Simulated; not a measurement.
# Al2O3: interstitial B, part 2 of 3

What does interstitial B do to the electrons of Al2O3 (Cmc2_1 host)? The defect is relaxed in a supercell and its densities are compared with the perfect crystal's.

DFT PBE, scalar-relativistic, plane waves, PAW.

**3. Relaxing the defect cell**

Atoms within 3.2 Å of the site are nudged at random by about 0.03 Å, and the nearest get small starting moments, so that symmetry and spin can break.

input.yaml

```yaml
crystal:
  lattice:
    - [4.835558, 2.752169, 4.924533]
    - [4.835559, -2.752169, -4.924533]
    - [-4.835559, 8.256506, -4.924533]
  atoms:
    - { symbol: Al, position: [0.9845998714, 0.3671317276, 0.6838093591], spin: 0.5 }
    - { symbol: Al, position: [0.484547, 0.36596, 0.186816] }
    - { symbol: Al, position: [0.234547, 0.86596, 0.436816] }
    - { symbol: Al, position: [0.734547, 0.86596, 0.936816] }
    - { symbol: Al, position: [0.320855, 0.702268, 0.686816] }
    - { symbol: Al, position: [0.820855, 0.702268, 0.186816] }
    - { symbol: Al, position: [0.5695672574, 0.2042605448, 0.4355418351], spin: 0.5 }
    - { symbol: Al, position: [0.070855, 0.202268, 0.936816] }
    - { symbol: Al, position: [0.020031, 0.61596, 0.972298] }
    - { symbol: Al, position: [0.520031, 0.61596, 0.472298] }
    - { symbol: Al, position: [0.270031, 0.11596, 0.722298] }
    - { symbol: Al, position: [0.770031, 0.11596, 0.222298] }
    - { symbol: Al, position: [0.356339, 0.952268, 0.972298] }
    - { symbol: Al, position: [0.8561091305, 0.9557263626, 0.4717543617] }
    - { symbol: Al, position: [0.609573389, 0.4504951306, 0.7199542588], spin: 0.5 }
    - { symbol: Al, position: [0.106339, 0.452268, 0.222298] }
    - { symbol: O, position: [0.4806386416, 0.2515384844, 0.7325676114], spin: 0.5 }
    - { symbol: O, position: [0.981838, 0.255424, 0.237263] }
    - { symbol: O, position: [0.7376152897, 0.7555441832, 0.4909770891] }
    - { symbol: O, position: [0.231838, 0.755424, 0.987263] }
    - { symbol: O, position: [0.8718359585, 0.4931530593, 0.7905698707] }
    - { symbol: O, position: [0.365742, 0.485125, 0.293094] }
    - { symbol: O, position: [0.115742, 0.985125, 0.543094] }
    - { symbol: O, position: [0.615742, 0.985125, 0.043094] }
    - { symbol: O, position: [0.307969, 0.927352, 0.793094] }
    - { symbol: O, position: [0.807969, 0.927352, 0.293094] }
    - { symbol: O, position: [0.557969, 0.427352, 0.543094] }
    - { symbol: O, position: [0.057969, 0.427352, 0.043094] }
    - { symbol: O, position: [0.860792, 0.735125, 0.038145] }
    - { symbol: O, position: [0.3625029575, 0.729190315, 0.5360069969], spin: 0.5 }
    - { symbol: O, position: [0.1119935936, 0.2306656214, 0.7909184792] }
    - { symbol: O, position: [0.610792, 0.235125, 0.288145] }
    - { symbol: O, position: [0.303019, 0.177352, 0.038145] }
    - { symbol: O, position: [0.8049555893, 0.1753192206, 0.539686443], spin: 0.5 }
    - { symbol: O, position: [0.553019, 0.677352, 0.788145] }
    - { symbol: O, position: [0.053019, 0.677352, 0.288145] }
    - { symbol: O, position: [0.8907813926, 0.0023390634, 0.8980128063], spin: 0.5 }
    - { symbol: O, position: [0.389836925, 0.000602495, 0.3905278205] }
    - { symbol: O, position: [0.137737, 0.505424, 0.643161] }
    - { symbol: O, position: [0.637737, 0.505424, 0.143161] }
    - { symbol: B, position: [0.6645859999, 0.0791651408, 0.6668422605], spin: 0.5 }
magnetization:
  spin_polarized: true
basis:
  ecutwfc: 420
  fft_grid_basis: typed
kpoints:
  mp_grid: { grid: [2, 2, 2] }
hamiltonian:
  xc: pbe
  pseudopotentials: { kind: paw }
scf:
  occupations: { method: gaussian, width: 0.05 }
output:
  forces: true
  stress: false
  eigenvalues: false
  bader: false
  write_density: false
  volumetric_format: npy
  populations: true
relax:
  adjacent_minimum: "off"
  max_steps: 30
  f_tol: 0.05
```

Run with:

```
dft run input.yaml --threads 4 --pin off --max-ram 10240MiB --backend cpu --events-out ev --progress --plain --runs-dir out
```

The program printed:

```text
settings of this run that can trade accuracy for cost: output.eigenvalues: false. Do not mix this run's numbers with those of runs without the same settings; the input reference describes each key
Warning: RAYON_NUM_THREADS=4 ignored (pool sized by the plan → 4); use --threads N
Engine: dft, x86_64-unknown-linux-gnu
[... 3 set-up lines as earlier in the session ...]
Pseudopotential: B, paw, valence charge 3, recommended cutoff 420 eV (normal), B.paw
[... 1 set-up line as earlier in the session ...]
  parameter kappa = 0.804
  parameter beta = 0.06672455060314922
  exchange = pbe_x(kappa = kappa, mu = beta*pi^2/3)
  correlation = pbe_c(beta = beta)
Crystal: 41 atoms, lattice volume = 524.296 Å³
Basis set: ecut = 420 eV, 10237 PW (Γ), exchange–correlation on 100×100×144 points (8 copies of the dense FFT grid, shifted against one another)
Bands: 141, of which v1, the nominal top of the filled ones, is band 98 counted from 1 (97 counted from 0)
Symmetry: 1 space group operations
Space group: P1 (ITA 1), of the structure as read, at distance tolerance 8.1e-5 Å
Magnetic group: BNS 1.1 (UNI 1), of the structure as read, at distance tolerance 8.1e-5 Å
k-points: 8
Non-local potential: Al, projectors of the file, l = 0: 2, l = 1: 2, l = 2: 1
Non-local potential: O, projectors of the file, l = 0: 2, l = 1: 2, l = 2: 1
Non-local potential: B, projectors of the file, l = 0: 2, l = 1: 2, l = 2: 1
PAW form: soft (Blöchl's): semilocal exchange-correlation on the pseudo side does not see the compensation charge
PAW one-centre angular grid: Al, 110 points (default); XC on 64 Gauss nodes
PAW one-centre angular grid: O, 110 points (default); XC on 64 Gauss nodes
PAW one-centre angular grid: B, 110 points (default); XC on 64 Gauss nodes
Initial density: superposition of atomic densities (chi_scale 0.1, normalization cell, long waves kept (reshape's long-wave potential 0.20 eV rms))
Starting moments: Σ|m| = 4 μB on 8 of 41 sites
Initial wavefunctions: pseudopotential atomic-orbital guess
Functional: x = pbe(κ = 0.804, μ = 0.2195149727645171), c = pbe(β = 0.06672455060314922)
SCF iter   1: F=—  HF=-22447.957658 eV  |F-HF|=—  |Δ(HF+E_count)|=         —  Δρ=6.63e-2 (↑5.83e-2 ↓6.63e-2)  dr2=8.16e1  dr2_m=8.50e-1  M=1.000 μB ∫|m|=1.292 μB  β_m=0.30  ethr=3.10e-3  ⟨swp⟩=6.0  Hψ=9387  notcnv=0  defer=259
preconditioner: auto → Resta (q_TF=auto, 2.314 Å⁻¹)  ε∞=3.3  [insulator: Δε(μ)=0.242 eV  Ē_g=13.062 eV  σ=0.050 eV  W_gap=1.00  n_scr=110 (ndim 8)  ℏωp=19.7 eV  f_vac=0.028  D(μ)=0.01/eV (n_scr^D=0)  ε∞_Penn≈3.3]
spin=Collinear: Resta preconditioning applied to the charge; magnetization (m = ρ↑ − ρ↓) channel mixes plain (no charge-response kernel on spin).
SCF iter   2: F=—  HF=-22429.387752 eV  |F-HF|=—  |Δ(HF+E_count)|=    1.86e1  Δρ=2.99e-2 (↑2.65e-2 ↓2.99e-2)  dr2=1.74e1  dr2_m=4.49e-1  M=1.000 μB ∫|m|=1.248 μB  β_m=0.30  ethr=3.10e-3  ⟨swp⟩=2.1  Hψ=4268  notcnv=0  defer=598
SCF iter   3: F=—  HF=-22425.532725 eV  |F-HF|=—  |Δ(HF+E_count)|=    3.86e0  Δρ=1.78e-2 (↑1.78e-2 ↓1.64e-2)  dr2=2.89e0  dr2_m=2.35e-1  M=1.000 μB ∫|m|=1.205 μB  β_m=0.30  ethr=3.10e-3  ⟨swp⟩=2.1  Hψ=3662  notcnv=0  defer=603
SCF iter   4: F=—  HF=-22425.371614 eV  |F-HF|=—  |Δ(HF+E_count)|=   1.61e-1  Δρ=5.90e-3 (↑5.29e-3 ↓5.90e-3)  dr2=1.55e-1  dr2_m=1.17e-1  M=1.000 μB ∫|m|=1.138 μB  β_m=0.30  ethr=1.48e-3  ⟨swp⟩=3.2  Hψ=3362  notcnv=0  defer=603
SCF iter   5: F=—  HF=-22425.447772 eV  |F-HF|=—  |Δ(HF+E_count)|=   7.62e-2  Δρ=4.02e-3 (↑4.02e-3 ↓3.98e-3)  dr2=4.32e-2  dr2_m=6.55e-2  M=1.000 μB ∫|m|=1.113 μB  β_m=0.30  ethr=7.95e-5  ⟨swp⟩=2.1  Hψ=2372  notcnv=0  defer=604
SCF iter   6: F=—  HF=-22425.502585 eV  |F-HF|=—  |Δ(HF+E_count)|=   5.48e-2  Δρ=2.93e-3 (↑2.93e-3 ↓2.90e-3)  dr2=1.08e-2  dr2_m=3.75e-2  M=1.000 μB ∫|m|=1.093 μB  β_m=0.30  ethr=2.22e-5  ⟨swp⟩=2.3  Hψ=3124  notcnv=0  defer=604
SCF iter   7: F=—  HF=-22425.531259 eV  |F-HF|=—  |Δ(HF+E_count)|=   2.87e-2  Δρ=2.16e-3 (↑2.12e-3 ↓2.16e-3)  dr2=2.33e-3  dr2_m=2.15e-2  M=1.000 μB ∫|m|=1.079 μB  β_m=0.30  ethr=5.53e-6  ⟨swp⟩=2.0  Hψ=2982  notcnv=0  defer=604
SCF iter   8: F=—  HF=-22425.541590 eV  |F-HF|=—  |Δ(HF+E_count)|=   1.03e-2  Δρ=1.60e-3 (↑1.60e-3 ↓1.58e-3)  dr2=2.80e-4  dr2_m=1.22e-2  M=1.000 μB ∫|m|=1.068 μB  β_m=0.30  ethr=1.20e-6  ⟨swp⟩=2.0  Hψ=2994  notcnv=0  defer=604
Mixer restart at iter 8: flushing history
spin-set hold released at iteration 8 (site moments contracting): the magnetisation degrees of freedom join the quasi-Newton model from the next iteration; the mixer history was flushed
SCF iter   9: F=—  HF=-22425.546364 eV  |F-HF|=—  |Δ(HF+E_count)|=   4.77e-3  Δρ=1.21e-3 (↑1.21e-3 ↓1.20e-3)  dr2=1.73e-4  dr2_m=6.98e-3  M=1.000 μB ∫|m|=1.061 μB  β_m=0.65  ethr=1.43e-7  ⟨swp⟩=2.5  Hψ=3470  notcnv=0  defer=604
SCF iter  10: F=—  HF=-22425.553034 eV  |F-HF|=—  |Δ(HF+E_count)|=   6.67e-3  Δρ=9.27e-5 (↑9.27e-5 ↓9.17e-5)  dr2=3.75e-5  dr2_m=3.00e-5  M=1.000 μB ∫|m|=1.050 μB  β_m=0.69  ethr=8.85e-8  ⟨swp⟩=3.5  Hψ=4719  notcnv=0  defer=604
SCF iter  11: F=—  HF=-22425.553077 eV  |F-HF|=—  |Δ(HF+E_count)|=   4.23e-5  Δρ=4.74e-5 (↑4.74e-5 ↓4.60e-5)  dr2=1.18e-5  dr2_m=7.59e-6  M=1.000 μB ∫|m|=1.050 μB  β_m=0.75  ethr=1.93e-8  ⟨swp⟩=3.0  Hψ=5431  notcnv=0
SCF iter  12: F=—  HF=-22425.553092 eV  |F-HF|=—  |Δ(HF+E_count)|=   1.56e-5  Δρ=2.09e-5 (↑2.05e-5 ↓2.09e-5)  dr2=2.06e-6  dr2_m=1.65e-6  M=1.000 μB ∫|m|=1.050 μB  β_m=0.88  ethr=6.04e-9  ⟨swp⟩=3.0  Hψ=5034  notcnv=0
SCF iter  13: F=-22425.553098 eV  HF=-22425.553098 eV  |F-HF|=6.19e-7  |Δ(HF+E_count)|=   5.74e-6  Δρ=1.38e-5 (↑1.38e-5 ↓1.27e-5)  dr2=1.62e-6  dr2_m=3.51e-7  M=1.000 μB ∫|m|=1.050 μB  ethr=1.06e-9  ⟨swp⟩=3.0  Hψ=4371  notcnv=0
SCF 1 converged in 13 iterations: F = -22425.553098 eV  dr2 = 1.62e-6
relax step   1: F+E_penalty+E_count = -22425.55309754 eV  Δ(F+E_penalty+E_count) = +0.000e0 eV  max|allowed force component| = 1.546e0 eV/Å  Δτ_max = 0.0000 Å  (13 SCF iters, dr2 threshold 6.25e-5 eV, accepted)
[... 16 lines left out ...]
relax step   2: F+E_penalty+E_count = -22426.06581042 eV  Δ(F+E_penalty+E_count) = -5.127e-1 eV  max|allowed force component| = 1.071e0 eV/Å  Δτ_max = 0.1948 Å  (8 SCF iters, dr2 threshold 1.00e-4 eV, accepted)
[... 42 lines left out ...]
relax step   5: F+E_penalty+E_count = -22427.08089737 eV  Δ(F+E_penalty+E_count) = -3.225e-1 eV  max|allowed force component| = 9.425e-1 eV/Å  Δτ_max = 0.1952 Å  (7 SCF iters, dr2 threshold 1.00e-4 eV, accepted)
[... 69 lines left out ...]
relax step  10: F+E_penalty+E_count = -22427.63217820 eV  Δ(F+E_penalty+E_count) = -6.229e-2 eV  max|allowed force component| = 4.394e-1 eV/Å  Δτ_max = 0.1396 Å  (7 SCF iters, dr2 threshold 1.00e-4 eV, accepted)
[... 61 lines left out ...]
relax step  15: F+E_penalty+E_count = -22427.69672947 eV  Δ(F+E_penalty+E_count) = -3.245e-3 eV  max|allowed force component| = 8.337e-2 eV/Å  Δτ_max = 0.0484 Å  (6 SCF iters, dr2 threshold 1.19e-5 eV, accepted)
[... 23 lines left out ...]
relax step  17: F+E_penalty+E_count = -22427.69853224 eV  Δ(F+E_penalty+E_count) = -5.056e-4 eV  max|allowed force component| = 1.312e-2 eV/Å  Δτ_max = 0.0157 Å  (8 SCF iters, accepted)
SCF converged after 8 iterations
Magnetization: 1.0000 μB (98.0000 up, 97.0000 down)
Absolute magnetization: 1.0789 μB (∫|ρ↑−ρ↓|, with the PAW one-centre terms)
Spin contamination: 0.0048 ħ² per cell (⟨S²⟩ above its minimum at these occupations)
Per-site moments (μB) at R_I (Å): [(-0.0001489697349316708, 0.694408373655493), (2.099196575510896e-5, 0.697634885549813), (0.0005141262318925817, 0.7009361156844452), (1.155075428648691e-5, 0.6948298613381267), (-0.00014918851875391287, 0.6944233986687692), (2.0988951707094164e-5, 0.6976388039979302), (0.0005180627499646038, 0.700953445915639), (1.1458399886847008e-5, 0.6947494062941539), (0.0003209786345916069, 0.6942800948406496), (0.001015677927287147, 0.6958189093576529), (0.008783708336127764, 0.7334829692438183), (6.445034114150241e-6, 0.6974782133853621), (0.0003218211118381746, 0.6942809041037432), (0.001015697881469414, 0.6957907048357261), (0.008773005656237348, 0.7335214389336113), (6.434786108231095e-6, 0.6974722606314724), (0.07175195220252394, 0.5753877331090683), (6.283819369590876e-5, 0.6974722606314724), (0.00046423811410779045, 0.6957907048357261), (0.0014886667237241408, 0.6942800948406496), (0.014479167600237342, 0.7336529014765396), (0.0008244051912890301, 0.7351358367051898), (0.01740656601344099, 0.7364438024304502), (6.765217379119503e-5, 0.7357760464059767), (0.014526810236295486, 0.7335829834327224), (0.0008248109288871886, 0.735126397710083), (0.017397236950249206, 0.7364639132164682), (6.796891184258448e-5, 0.7357329329024114), (0.00015632146790553952, 0.7379094829873778), (0.016040491841309946, 0.7325397240353503), (0.0016398181435981316, 0.7334829692438183), (0.00013940724089015415, 0.7377626310551069), (0.00015672225232375538, 0.737938896205092), (0.016057758087421423, 0.7324966956844163), (0.001634418796178075, 0.7335214389336113), (0.00014003333922715601, 0.7377549881136435), (-0.00035704024760933016, 0.6947494062941539), (-0.00337134260527415, 0.7009361156844452), (-5.809697406201084e-6, 0.694408373655493), (-2.261027474961578e-5, 0.697634885549813), (0.11776973162599931, 0.5753877331090683)]
Free energy (F): -22427.698532 eV
Harris-Foulkes:  -22427.698532 eV  (|F-HF|=2.62e-10)
Internal energy: -22427.698532 eV  (E = F + TS)
E sigma→0 (E₀):  -22427.698532 eV
Fermi energy:    6.364672 eV
--- Per-component energies (eV) ---
  E_band       = -664.913614
  E_kinetic    = 4728.329500
  E_local      = -11604.109547  (includes V_loc(G=0)·N_el)
  E_nonlocal   = 1326.657138
  E_hartree    = 4308.360211
  E_xc         = -2462.208598
  E_vxc        = -2790.427014  (∫ρ·V_xc dr)
  E_paw        = -11372.088901  (= ΣΔE_a)
  E_vpaw       = -942.145915  (= ΣTr[D̂ρ^β])
  E_aug_tail   = 0.060667  (compensation charges beyond the density's cutoff)
  E_ewald      = -7352.699001
  E_smearing   = -0.000000  (= −TS)
  E_closure    = 0.000000  (closes the sum)
  Σ components = -22427.698532   (vs F -22427.698532, Δ=0.00e0)
--- Forces (eV/Å), atoms counted from 1 ---
  atom   1  Al     0.00656014    -0.00301817     0.00112548
  atom   2  Al     0.00235977     0.00089497     0.00551473
  atom   3  Al     0.00521244    -0.00231866    -0.00470121
  atom   4  Al     0.00286440     0.00469162    -0.00181156
  atom   5  Al    -0.00646633    -0.00656318    -0.00086816
  atom   6  Al    -0.00300339     0.00211023     0.00505708
  atom   7  Al    -0.00613485    -0.00550469    -0.00211869
  atom   8  Al     0.00132847     0.00486353    -0.00110204
  atom   9  Al    -0.00125335     0.00399899    -0.00282865
  atom  10  Al     0.00971212    -0.00332424     0.00134879
  atom  11  Al    -0.00735510    -0.00402597     0.00398764
  atom  12  Al     0.00166684     0.00060704    -0.00202852
  atom  13  Al     0.00133062     0.00258869    -0.00438106
  atom  14  Al    -0.00808685    -0.00153290     0.00362004
  atom  15  Al    -0.00120002     0.00032017     0.00566916
  atom  16  Al    -0.00158916     0.00016402    -0.00205220
  atom  17  O      0.00606869     0.00172326    -0.00653540
  atom  18  O     -0.00026848     0.00005709    -0.00076732
  atom  19  O     -0.00223461     0.00404270    -0.00124038
  atom  20  O      0.00001484    -0.00283898     0.00213889
  atom  21  O     -0.00704512    -0.00120557    -0.00033073
  atom  22  O      0.00069502     0.00129268    -0.00041899
  atom  23  O     -0.00394835    -0.00432137    -0.00323831
  atom  24  O     -0.00128382    -0.00405561     0.00153667
  atom  25  O      0.00177352     0.00344075    -0.00003111
  atom  26  O     -0.00032846     0.00009980    -0.00070454
  atom  27  O      0.00015171     0.00129942    -0.00070744
  atom  28  O      0.00167192    -0.00348311    -0.00036794
  atom  29  O      0.00161774    -0.00290233     0.00356550
  atom  30  O     -0.00331958     0.00635604     0.00156042
  atom  31  O     -0.00009342     0.00093855    -0.00094529
  atom  32  O      0.00089003    -0.00194680    -0.00199860
  atom  33  O     -0.00106015    -0.00127794     0.00336023
  atom  34  O      0.00189308     0.00635440    -0.00393278
  atom  35  O      0.00016696     0.00247426    -0.00028336
  atom  36  O     -0.00105257    -0.00288438    -0.00157068
  atom  37  O     -0.00586779    -0.00018061     0.00148686
  atom  38  O      0.00113278    -0.00236087     0.00495663
  atom  39  O      0.00085121    -0.00033584    -0.00265399
  atom  40  O      0.00050702    -0.00173522    -0.00305634
  atom  41  B      0.01312007     0.00750996     0.00576773
  max |Σ_I F_I| component: 2.05e-5 eV/Å
--- Relaxed structure (17 steps of the walk, 16 accepted, 0 SCFs on fresh bases) ---
  F+E_penalty+E_count = -22427.69853224 eV   max|allowed force component| = 1.312e-2 eV/Å
  atoms:
    - { symbol: Al, position: [0.9898156617242209, 0.3610012767494525, 0.6832550045766684] }
    - { symbol: Al, position: [0.48877441140716016, 0.3637618979635269, 0.18378213420640638] }
    - { symbol: Al, position: [0.2448201365738042, 0.8704824485064406, 0.43889714504365673] }
    - { symbol: Al, position: [0.7391462793352207, 0.8682880722401412, 0.9370853719291341] }
    - { symbol: Al, position: [0.32459293973163167, 0.6957400952036834, 0.6832654676729912] }
    - { symbol: Al, position: [0.8223277209997021, 0.6973113561361999, 0.18378310415228807] }
    - { symbol: Al, position: [0.5707299506969341, 0.19639536040275693, 0.43890168751842995] }
    - { symbol: Al, position: [0.0710920995697632, 0.20026101668589286, 0.9371010549306025] }
    - { symbol: Al, position: [0.0316345820009874, 0.6193414331152713, 0.9770790728170375] }
    - { symbol: Al, position: [0.5212834533447137, 0.6142771675590573, 0.4666285472719398] }
    - { symbol: Al, position: [0.2613013126398893, 0.09771506255702192, 0.7208804269833764] }
    - { symbol: Al, position: [0.7748214737406892, 0.11844275337424373, 0.2246433270947946] }
    - { symbol: Al, position: [0.3600524031011099, 0.9477413922883172, 0.9770772280512943] }
    - { symbol: Al, position: [0.8546933523267736, 0.9476814303186785, 0.4666258717426645] }
    - { symbol: Al, position: [0.6254383439774186, 0.4618043140508682, 0.720848543773994] }
    - { symbol: Al, position: [0.10851632687332258, 0.4521418039400533, 0.22465236966332106] }
    - { symbol: O, position: [0.49558646657691113, 0.2860917284867987, 0.7794829693343384] }
    - { symbol: O, position: [0.9928633309040024, 0.25071268965128163, 0.2412612021272113] }
    - { symbol: O, position: [0.7393838937823689, 0.7524113694186529, 0.48944792962964373] }
    - { symbol: O, position: [0.2535802057610925, 0.7511273695591775, 1.0024040507773115] }
    - { symbol: O, position: [0.884203537938752, 0.500196299934643, 0.7935952819665482] }
    - { symbol: O, position: [0.36966575520439926, 0.48836875358622156, 0.28703742309319114] }
    - { symbol: O, position: [0.11494259796194306, 0.9866601941975346, 0.5397835299179868] }
    - { symbol: O, position: [0.6215355236682923, 0.9920174854971936, 0.042203015711052186] }
    - { symbol: O, position: [0.2957153897481526, 0.9116961082263477, 0.7935922478591654] }
    - { symbol: O, position: [0.8010042324276585, 0.9196870684186936, 0.2870380179621074] }
    - { symbol: O, position: [0.5554370867858399, 0.4271760746080522, 0.5397646896974956] }
    - { symbol: O, position: [0.052485150913291936, 0.42298257914065207, 0.04220706037435174] }
    - { symbol: O, position: [0.8671378194625969, 0.7375765428191878, 0.03751773373455419] }
    - { symbol: O, position: [0.3522778543223307, 0.7179135854329197, 0.5287219177645177] }
    - { symbol: O, position: [0.11084805858983426, 0.2293284626091771, 0.7869936149443602] }
    - { symbol: O, position: [0.6142123005542426, 0.2375250459948728, 0.2895197412871664] }
    - { symbol: O, position: [0.30224293516692124, 0.17268414050259068, 0.037503598170571445] }
    - { symbol: O, position: [0.8131393527809055, 0.1787649026597999, 0.5286982367423999] }
    - { symbol: O, position: [0.5599775883213014, 0.678400563192306, 0.7869871338393947] }
    - { symbol: O, position: [0.05430223748997515, 0.6776174869920357, 0.2895356585536439] }
    - { symbol: O, position: [0.8847066732158113, 0.002260905257357535, 0.8846401995135933] }
    - { symbol: O, position: [0.3815393705539196, -0.005777872945348908, 0.3734497422497689] }
    - { symbol: O, position: [0.15530126780155304, 0.48833340643918277, 0.6413243505484394] }
    - { symbol: O, position: [0.6416867173633042, 0.4936175887597181, 0.13300017113966764] }
    - { symbol: B, position: [0.5396812006612582, 0.14721698916934706, 0.6848683179329206] }
--- Löwdin populations: 41 sites ---
  site symbol       q [e]    m [muB]
     0     Al      1.6082     0.0009
     1     Al      1.6090     0.0001
     2     Al      1.6515     0.0067
     3     Al      1.6140     0.0004
     4     Al      1.6082     0.0009
     5     Al      1.6090     0.0001
     6     Al      1.6515     0.0068
     7     Al      1.6140     0.0004
     8     Al      1.6071     0.0015
     9     Al      1.6093     0.0027
    10     Al      1.6777     0.0580
    11     Al      1.6074     0.0004
    12     Al      1.6071     0.0016
    13     Al      1.6093     0.0027
    14     Al      1.6778     0.0581
    15     Al      1.6074     0.0004
    16      O      6.5080     0.1004
    17      O      6.8766     0.0001
    18      O      6.8759     0.0005
    19      O      6.8772     0.0019
    20      O      6.8473     0.0162
    21      O      6.8572     0.0009
    22      O      6.8490     0.0209
    23      O      6.8555     0.0001
    24      O      6.8473     0.0162
    25      O      6.8572     0.0009
    26      O      6.8490     0.0209
    27      O      6.8555     0.0001
    28      O      6.8566     0.0001
    29      O      6.8559     0.0174
    30      O      6.8535     0.0026
    31      O      6.8518     0.0002
    32      O      6.8566     0.0001
    33      O      6.8560     0.0174
    34      O      6.8535     0.0026
    35      O      6.8518     0.0002
    36      O      6.8758    -0.0006
    37      O      6.8610    -0.0040
    38      O      6.8834    -0.0000
    39      O      6.8783    -0.0000
    40      B      3.0933     0.6119
  spilling = 0.008453 (of n_electrons = 195.000000)
settings of this run that can trade accuracy for cost: output.eigenvalues: false. Do not mix this run's numbers with those of runs without the same settings; the input reference describes each key
```

Wall time 3.2 min (4 threads of Intel Xeon 6975P-C (Granite Rapids), shared host); peak memory 2.2 GiB.

```
step  energy from step 1 (eV)  largest force component (eV/Å)
   1                    0.000                           1.546
   2                   -0.513                           1.071
   3                   -0.933                           0.822
   4                   -1.205                           0.959
   5                   -1.528                           0.942
   6                   -1.576                           3.177
   7                   -1.874                           0.552
   8                   -1.978                           0.860
   9                   -2.017                           0.803
  10                   -2.079                           0.439
  11                   -2.126                           0.120
  12                   -2.077                           0.336
  13                   -2.140                           0.094
  14                   -2.140                           0.139
  15                   -2.144                           0.083
  16                   -2.145                           0.052
  17                   -2.145                           0.013
```

(Continued in part 3 of 3.)
